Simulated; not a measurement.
# BGe+ (singlet): correlated methods under varied settings at distance Ge1–B2 = 4.787 Å, part 2 of 2

Gaussian basis; the settings change from run to run. The steps go on from the part before.

**9. MP2 on RHF/cc-pVDZ**

File in.yaml:

```yaml
crystal:
  periodic: [false, false, false]
  atoms:
    - {symbol: Ge, position_ang: [0.000000, 0.000000, 0.000000]}
    - {symbol: B, position_ang: [0.000000, 0.000000, 4.787000]}
basis:
  gaussian: {orbitals: cc-pVDZ}
total_charge: 1
magnetization: {spin_polarized: false}
hamiltonian: {pseudopotentials: {relativity: scalar}}
correlation: {method: mp2, electrons: valence}
accuracy: high
scf: {lower_state_search: off}
```

The run is started by

```console
> dft run in.yaml --threads 1 --pin off --events-out ev --progress --plain --max-ram 2393MiB
```

What it wrote:

```text
Functional definition: HF
  name "HF"
  cite "Fock, Z. Phys. 61, 126 (1930) doi:10.1007/BF01340294"
  parent pbe
  exchange = exact_x
  correlation = 0
these checks for a lower state are left out or cut short: stability, starts, cluster_reference, orbital_swaps, neighbouring_geometries, increment
717 factors; integrals over basis functions are off by at most 4.4e-9 eV
mean field evaluation 1: about -57595.7207 eV, gradient 6.9e0 eV
mean field evaluation 2: about -57595.7254 eV, gradient 6.9e0 eV
mean field evaluation 4: about -57596.1046 eV, gradient 4.4e-1 eV
mean field evaluation 8: about -57596.1079 eV, gradient 1.2e-4 eV
mean field evaluation 16: about -57596.1079 eV, gradient 1.9e-8 eV
mean field -57596.10789871 eV, -2116.6179252336 hartree, gradient 1.9e-8 eV, S^2 0.000000; 0 other end points of the search recorded, 0 dependent functions left out
10 core orbitals not correlated: weight in the atoms' cores, before any rotation towards them, 1.000 or more for the frozen orbitals, at most 0.000 for the correlated occupied ones
reference -57596.10789871 eV, -2116.6179252336 hartree; 8, 8 occupied and 23, 23 virtual orbitals, 717 factors
second order -3.05678838 eV of doubles, -0.00000000 eV of singles
Total energy: -57599.16468710 eV, -2116.7302601347 hartree
Relativity: scalar
Checks for a lower state left out: stability, starts, cluster_reference, orbital_swaps, neighbouring_geometries, increment
```

Wall time 0.57 s (1 thread of Arm Neoverse V2, shared host).

**10. MRCISD+Q(2,8)/cc-pVDZ**

File in.yaml:

```yaml
crystal:
  periodic: [false, false, false]
  atoms:
    - {symbol: Ge, position_ang: [0.000000, 0.000000, 0.000000]}
    - {symbol: B, position_ang: [0.000000, 0.000000, 4.787000]}
basis:
  gaussian: {orbitals: cc-pVDZ}
total_charge: 1
correlation: {method: fic_mrcisd_q, electrons: outside_noble_gas, active_space: {window: {electrons: 2, orbitals: 8}, states: [{multiplicity: 1, weights: [1, 1]}]}}
```

Same command.

What it wrote:

```text
Functional definition: HF
  name "HF"
  cite "Fock, Z. Phys. 61, 126 (1930) doi:10.1007/BF01340294"
  parent pbe
  exchange = exact_x
  correlation = 0
729 factors; integrals over basis functions are off by at most 2.1e-7 eV
mean field evaluation 1: about -57129.7778 eV, gradient 6.9e0 eV
mean field evaluation 2: about -57129.7799 eV, gradient 6.9e0 eV
mean field evaluation 4: about -57130.1575 eV, gradient 4.4e-1 eV
mean field evaluation 8: about -57130.1611 eV, gradient 1.3e-4 eV
mean field evaluation 16: about -57128.8024 eV, gradient 7.0e0 eV
mean field evaluation 32: about -57129.2603 eV, gradient 2.2e0 eV
mean field evaluation 64: about -57129.3741 eV, gradient 8.8e-1 eV
mean field evaluation 96: about -57129.2983 eV, gradient 7.3e-2 eV
mean field evaluation 128: about -57129.5181 eV, gradient 8.7e-1 eV
mean field -57130.16110778 eV, -2099.4946964969 hartree, gradient 1.0e-6 eV, S^2 0.000000; 12 other end points of the search recorded, 0 dependent functions left out; unrestricted orbitals would lower it
reference -57130.16110778 eV, -2099.4946964969 hartree; 18, 18 occupied and 23, 23 virtual orbitals, 729 factors
state -57131.61212314 eV, -2099.5480203278 hartree
state -57131.61140947 eV, -2099.5479941009 hartree
contracted CI cycle   1: correlation 0.00000000 eV, 0.0000000000 hartree, residual 9.40e0 eV
contracted CI cycle   2: correlation -2.68459870 eV, -0.0986571826 hartree, residual 2.27e0 eV
contracted CI cycle   3: correlation -2.87159975 eV, -0.1055293444 hartree, residual 7.30e-1 eV
contracted CI cycle   4: correlation -2.88642689 eV, -0.1060742318 hartree, residual 2.13e-1 eV
contracted CI cycle   5: correlation -2.88763474 eV, -0.1061186196 hartree, residual 5.66e-2 eV
contracted CI cycle   6: correlation -2.88773382 eV, -0.1061222605 hartree, residual 2.34e-2 eV
contracted CI cycle   7: correlation -2.88775431 eV, -0.1061230134 hartree, residual 1.15e-2 eV
contracted CI cycle   8: correlation -2.88775855 eV, -0.1061231693 hartree, residual 4.95e-3 eV
contracted CI cycle   9: correlation -2.88775940 eV, -0.1061232007 hartree, residual 2.61e-3 eV
contracted CI cycle  10: correlation -2.88775974 eV, -0.1061232132 hartree, residual 1.79e-3 eV
contracted CI cycle  11: correlation -2.88775991 eV, -0.1061232194 hartree, residual 1.33e-3 eV
contracted CI cycle  12: correlation -2.88776000 eV, -0.1061232225 hartree, residual 9.74e-4 eV
contracted CI cycle  13: correlation -2.88776003 eV, -0.1061232238 hartree, residual 5.63e-4 eV
state -57131.61212314 eV, -2099.5480203278 hartree; corrected -57134.82001055 eV, -2099.6659080157 hartree
contracted CI cycle   1: correlation 0.00000000 eV, 0.0000000000 hartree, residual 9.40e0 eV
contracted CI cycle   2: correlation -2.68519086 eV, -0.0986789438 hartree, residual 2.27e0 eV
contracted CI cycle   3: correlation -2.87272787 eV, -0.1055708019 hartree, residual 7.04e-1 eV
contracted CI cycle   4: correlation -2.88693502 eV, -0.1060929051 hartree, residual 1.96e-1 eV
contracted CI cycle   5: correlation -2.88799004 eV, -0.1061316765 hartree, residual 5.57e-2 eV
contracted CI cycle   6: correlation -2.88808630 eV, -0.1061352137 hartree, residual 2.33e-2 eV
contracted CI cycle   7: correlation -2.88810690 eV, -0.1061359709 hartree, residual 1.16e-2 eV
contracted CI cycle   8: correlation -2.88811127 eV, -0.1061361315 hartree, residual 4.86e-3 eV
contracted CI cycle   9: correlation -2.88811211 eV, -0.1061361624 hartree, residual 2.40e-3 eV
contracted CI cycle  10: correlation -2.88811240 eV, -0.1061361730 hartree, residual 1.59e-3 eV
contracted CI cycle  11: correlation -2.88811252 eV, -0.1061361776 hartree, residual 1.16e-3 eV
contracted CI cycle  12: correlation -2.88811259 eV, -0.1061361799 hartree, residual 8.67e-4 eV
contracted CI cycle  13: correlation -2.88811262 eV, -0.1061361811 hartree, residual 5.15e-4 eV
state -57131.61140947 eV, -2099.5479941009 hartree; corrected -57134.81961517 eV, -2099.6658934860 hartree
WARN: 4 active orbitals are nearly empty or full. The corrections depend on them more than the energy does, and are more stable in an active space without them
Total energy: -57134.81981286 eV, -2099.6659007508 hartree
```

It took 22 s on 1 thread of Arm Neoverse V2, shared host; peak memory 0.27 GiB.

From the report: 64 determinants; active occupations (of the averaged states) 1.00, 0.50, 0.50, 0.00, 0.00, 0.00, 0.00, 0.00. The report marks this result as in doubt.

**11. The runs in one table**

Where basis and cores are those of an earlier FCI/cc-pVDZ run (-57134.7309 eV), and the state is the same kind, the miss against it is given. † marks a result that the program doubts.

```csv
level,correlated,functions,energy (eV),from FCI (meV),time
"CASCI(2,6)/cc-pVDZ (excited root 1 of an average)",,41,-57130.7736,,0.87 s
CCSD(T)/cc-pVTZ (on PBE0 orbitals) †,outside noble gas,73,-57136.7901,,1.1 s
CCSDT on RHF/cc-pVDZ †,outside noble gas,41,-57134.7140,16.9,7 s
HF/def2-SVP (relativity set),,46,-57591.1523,,3.9 s
CISD/cc-pVDZ,outside noble gas,41,-57133.7810,949.9,1.6 s
HF/def2-SVP,,46,-57122.9402,,0.81 s
MP2 on RHF/def2-TZVP,outside noble gas,79,-57134.1284,,0.72 s
MP2 on RHF/cc-pVDZ (relativity set),valence,41,-57599.1647,,0.57 s
"MRCISD+Q(2,8)/cc-pVDZ (mean of several states) †",outside noble gas,41,-57134.8198,,22 s
```

**12. Results**

The summary covers parts 1 to 2.

```
quantity                                                   value
    runs                                                       9
quickest             MP2 on RHF/cc-pVDZ (relativity set), 0.57 s
 slowest  MRCISD+Q(2,8)/cc-pVDZ (mean of several states) †, 22 s
```

Total energies in different bases, with other cores or another treatment of relativity can't be set against each other. MRCISD+Q(2,8)/cc-pVDZ (mean of several states) † took 39 times as long as MP2 on RHF/cc-pVDZ (relativity set); the jobs differ in more than the method. Among the correlated runs with a miss given, it spans +17 to +950 meV.
